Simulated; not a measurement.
# Ga2SnSe2: what a guessed cell relaxes into, part 3 of 3

The task: take a trial cell of Ga2SnSe2 to zero force and stress.

DFT PBE, scalar-relativistic, plane waves, PAW. The steps go on from the part before.

## 5. Relaxing again on a mesh for the new cell

Contents of input.yaml:

```yaml
crystal:
  lattice:
    - [-1.9478045756, 1.9478045756, 7.8182255955]
    - [1.9478045756, -1.9478045756, 7.8182255955]
    - [1.9478045756, 1.9478045756, -7.8182255955]
  atoms:
    - { symbol: Ga, position: [0.75, 0.25, 0.5] }
    - { symbol: Ga, position: [0.25, 0.75, 0.5] }
    - { symbol: Sn, position: [0.0, 0.0, 0.0] }
    - { symbol: Se, position: [0.3988380758, 0.3988380758, 0.0] }
    - { symbol: Se, position: [0.6011619242, 0.6011619242, 0.0] }
basis:
  ecutwfc: 420
kpoints:
  mp_grid: { grid: [14, 14, 14] }
hamiltonian:
  xc: pbe
scf:
  occupations: { method: gaussian, width: 0.1 }
output:
  forces: true
  stress: true
  eigenvalues: true
relax:
  adjacent_minimum: "off"
  f_tol: 0.01
  max_steps: 80
  cell: { stress_tol: 0.05 }
```

Run with:

```sh
dft run input.yaml --threads 1 --pin off --max-ram 2560MiB --backend cpu --events-out ev --progress --plain --runs-dir out
```

Output:

```text
Warning: RAYON_NUM_THREADS=1 ignored (pool sized by the plan → 1); use --threads N
basis.fft_grid_basis auto: the FFT boxes are laid along the combinations [[1, 0, 1], [0, 1, 1], [0, 0, 1]] of the cell's own vectors, 3.896, 3.896 and 8.289 Å long. The dense box has 27×27×60 points. Along the cell's own vectors, as sized, it would have 60×60×60, 4.94 times as many. Of the 16 symmetry operations that the crystal satisfies within crystal.symmetry.tolerance (time reversal apart; of a slab, those that keep its plane) the dense box along the cell's own vectors carries 16, and the one as laid loses 12 of those. basis.fft_grid_basis: typed keeps the cell's own vectors: state it where this run's energies or levels are differenced outside the engine with another run's, or held beside a run that keeps those vectors.
Engine: dft, x86_64-unknown-linux-gnu
Pseudopotentials: kind: paw
Pseudopotential: Ga, paw, valence charge 13, recommended cutoff 420 eV (normal), Ga.paw
Pseudopotential: Sn, paw, valence charge 14, recommended cutoff 420 eV (normal), Sn.paw
Pseudopotential: Se, paw, valence charge 16, recommended cutoff 420 eV (normal), Se.paw
Functional definition: PBE
  parameter kappa = 0.804
  parameter beta = 0.06672455060314922
  exchange = pbe_x(kappa = kappa, mu = beta*pi^2/3)
  correlation = pbe_c(beta = beta)
Crystal: 5 atoms, lattice volume = 118.648 Å³
Basis set: ecut = 420 eV, 2335 PW (Γ), FFT grids on a1+a3, a2+a3, a3, exchange–correlation on 54×54×120 points (8 copies of the dense FFT grid, shifted against one another)
Bands: 44, of which v1, the nominal top of the filled ones, is band 36 counted from 1 (35 counted from 0)
Symmetry: 16 space group operations
Space group: I4/mmm (ITA 139), of the structure as read, at distance tolerance 4.9e-5 Å
k-points: 244 of 2744
Non-local potential: Ga, projectors of the file, l = 0: 2, l = 1: 2, l = 2: 3, l = 3: 1
Non-local potential: Sn, projectors of the file, l = 0: 2, l = 1: 2, l = 2: 2, l = 3: 2
Non-local potential: Se, projectors of the file, l = 0: 2, l = 1: 2, l = 2: 3, l = 3: 1
PAW form: soft (Blöchl's): semilocal exchange-correlation on the pseudo side does not see the compensation charge
PAW one-centre angular grid: Ga, 590 points (default); XC on 64 Gauss nodes
PAW one-centre angular grid: Sn, 590 points (default); XC on 64 Gauss nodes
PAW one-centre angular grid: Se, 590 points (default); XC on 64 Gauss nodes
Initial density: superposition of atomic densities (neutral atoms: chi_scale 0, normalization atom), corrected by the library's trained network
Initial wavefunctions: pseudopotential atomic-orbital guess
Functional: x = pbe(κ = 0.804, μ = 0.2195149727645171), c = pbe(β = 0.06672455060314922)
SCF iter   1: F=—  HF=-24528.872949 eV  |F-HF|=—  |Δ(HF+E_count)|=         —  Δρ=4.03e-3  dr2=1.09e-1  ethr=1.77e-3  ⟨swp⟩=7.2  Hψ=41100  notcnv=0  defer=9
preconditioner: auto → Kerker (q_TF=auto, 2.510 Å⁻¹)  [metal: Δε(μ)=0.011 eV  Ē_g=15.387 eV  σ=0.100 eV  W_gap=0.06  n_scr=34 (ndim 8)  ℏωp=24.6 eV  f_vac=0.009  D(μ)=1.75/eV (n_scr^D=4)]
SCF iter   2: F=—  HF=-24528.862013 eV  |F-HF|=—  |Δ(HF+E_count)|=   1.09e-2  Δρ=2.24e-3  dr2=4.25e-2  ethr=1.51e-4  ⟨swp⟩=1.0  Hψ=12688  notcnv=0  defer=14
SCF iter   3: F=—  HF=-24528.857985 eV  |F-HF|=—  |Δ(HF+E_count)|=   4.03e-3  Δρ=1.37e-3  dr2=6.59e-3  ethr=5.91e-5  ⟨swp⟩=2.0  Hψ=14007  notcnv=0  defer=14
SCF iter   4: F=—  HF=-24528.856050 eV  |F-HF|=—  |Δ(HF+E_count)|=   1.94e-3  Δρ=4.60e-4  dr2=8.85e-4  ethr=9.16e-6  ⟨swp⟩=2.0  Hψ=15322  notcnv=0  defer=14
SCF iter   5: F=—  HF=-24528.855895 eV  |F-HF|=—  |Δ(HF+E_count)|=   1.55e-4  Δρ=1.60e-4  dr2=6.64e-5  ethr=1.23e-6  ⟨swp⟩=2.0  Hψ=11412  notcnv=0  defer=14
SCF iter   6: F=—  HF=-24528.855897 eV  |F-HF|=—  |Δ(HF+E_count)|=   1.91e-6  Δρ=6.97e-5  dr2=6.01e-6  ethr=9.23e-8  ⟨swp⟩=2.0  Hψ=12275  notcnv=0  defer=94
SCF iter   7: F=—  HF=-24528.855900 eV  |F-HF|=—  |Δ(HF+E_count)|=   2.80e-6  Δρ=1.97e-5  dr2=4.01e-7  ethr=8.35e-9  ⟨swp⟩=2.0  Hψ=15406  notcnv=0  defer=100
SCF iter   8: F=-24528.855900 eV  HF=-24528.855900 eV  |F-HF|=2.72e-8  |Δ(HF+E_count)|=   2.76e-7  Δρ=5.17e-6  dr2=4.78e-8  ethr=1.39e-10  ⟨swp⟩=9.2  Hψ=46317  notcnv=0
SCF 1 converged in 8 iterations: F = -24528.855900 eV  dr2 = 4.78e-8
relax step   1: F+E_penalty+E_count = -24528.85590040 eV  Δ(F+E_penalty+E_count) = +0.000e0 eV  max|allowed force component| = 5.089e-3 eV/Å  Δτ_max = 0.0000 Å  P = +0.031 GPa  Ω = 118.648 Å³  (8 SCF iters, dr2 threshold 1.00e-7 eV, accepted)
Crystal: 5 atoms, lattice volume = 118.736 Å³
Initial density: handed on by an earlier stage of this run
Initial wavefunctions: those handed on with the density
iter 1 solved again at ethr=3.73e-8 eV; its pass at ethr=3.10e-3 eV (dr2=2.69e-5 eV) is discarded
SCF iter   1: F=—  HF=-24528.855916 eV  |F-HF|=—  |Δ(HF+E_count)|=         —  Δρ=7.91e-5  dr2=2.68e-5  ethr=3.73e-8  ⟨swp⟩=2.0  Hψ=47533  notcnv=0
preconditioner: auto → LDOS  [metal: Δε(μ)=0.006 eV  Ē_g=15.347 eV  σ=0.100 eV  W_gap=0.03  n_scr=34 (ndim 8)  ℏωp=24.6 eV  f_vac=0.012  D(μ)=1.80/eV (n_scr^D=4)  β→1.0]
SCF iter   2: F=—  HF=-24528.855920 eV  |F-HF|=—  |Δ(HF+E_count)|=   3.72e-6  Δρ=3.56e-5  dr2=1.81e-6  ethr=3.73e-8  ⟨swp⟩=2.2  Hψ=12875  notcnv=0
SCF iter   3: F=—  HF=-24528.855915 eV  |F-HF|=—  |Δ(HF+E_count)|=   4.13e-6  Δρ=1.53e-5  dr2=3.90e-7  ethr=2.51e-9  ⟨swp⟩=2.0  Hψ=15874  notcnv=0
SCF iter   4: F=—  HF=-24528.855915 eV  |F-HF|=—  |Δ(HF+E_count)|=   2.45e-7  Δρ=2.32e-6  dr2=1.82e-8  ethr=5.42e-10  ⟨swp⟩=2.0  Hψ=15766  notcnv=0
SCF iter   5: F=-24528.855915 eV  HF=-24528.855915 eV  |F-HF|=6.62e-10  |Δ(HF+E_count)|=   1.90e-9  Δρ=6.31e-7  dr2=6.07e-10  ethr=1.96e-11  ⟨swp⟩=4.1  Hψ=36441  notcnv=0
SCF 2 converged in 5 iterations: F = -24528.855915 eV  dr2 = 6.07e-10
relax step   2: F+E_penalty+E_count = -24528.85591515 eV  Δ(F+E_penalty+E_count) = -1.474e-5 eV  max|allowed force component| = 9.943e-4 eV/Å  Δτ_max = 0.0007 Å  P = -0.010 GPa  Ω = 118.736 Å³  energy of the carried Pulay correction = -1.512e-5 eV  (5 SCF iters, dr2 threshold 1.41e-8 eV, accepted)
Initial wavefunctions: pseudopotential atomic-orbital guess (no wavefunctions were taken with the density)
iter 1 solved again at ethr=8.56e-8 eV; its pass at ethr=3.10e-3 eV (dr2=6.17e-5 eV) is discarded
SCF iter   1: F=—  HF=-24528.855851 eV  |F-HF|=—  |Δ(HF+E_count)|=         —  Δρ=7.15e-5  dr2=1.26e-7  ethr=8.56e-8  ⟨swp⟩=3.3  Hψ=67521  notcnv=0
preconditioner: auto → LDOS  [metal: Δε(μ)=0.005 eV  Ē_g=15.348 eV  σ=0.100 eV  W_gap=0.03  n_scr=34 (ndim 8)  ℏωp=24.6 eV  f_vac=0.012  D(μ)=1.80/eV (n_scr^D=4)  β→1.0]
SCF iter   2: F=—  HF=-24528.855930 eV  |F-HF|=—  |Δ(HF+E_count)|=   7.90e-5  Δρ=3.11e-6  dr2=6.42e-9  ethr=1.75e-10  ⟨swp⟩=2.1  Hψ=17817  notcnv=0
SCF iter   3: F=—  HF=-24528.855930 eV  |F-HF|=—  |Δ(HF+E_count)|=   2.65e-9  Δρ=3.29e-6  dr2=8.82e-9  ethr=8.92e-12  ⟨swp⟩=2.1  Hψ=15963  notcnv=0
```

It took 6.9 min on 1 thread of AMD EPYC (Zen 3), shared host.

Time ran out before the run ended; nothing from it is used below.

## 6. Results

The summary covers parts 1 to 3. Changes of volume or cell count from the first structure of part 1.

| quantity | value |
| --- | --- |
| symmetry at the end (tolerance 0.05 Å) | space group I4/mmm (No. 139) |
| conventional cell | a = 3.896 Å, b = 3.896 Å, c = 15.636 Å, α = 90.00°, β = 90.00°, γ = 90.00° |
| volume | 23.73 Å³/atom |
| energy over the elements, grey Sn | -0.09 eV/atom |
| gap on the mesh | none (metal) |

What this shows: The space group I4/mmm (No. 139) is kept, and the volume per atom grows by 17.7 % from the first guess. It lies below the elements, which doesn't yet make it stable: competing phases were not computed in this session. No finished test with a distortion of lower symmetry is shown, so the end may be a saddle point.
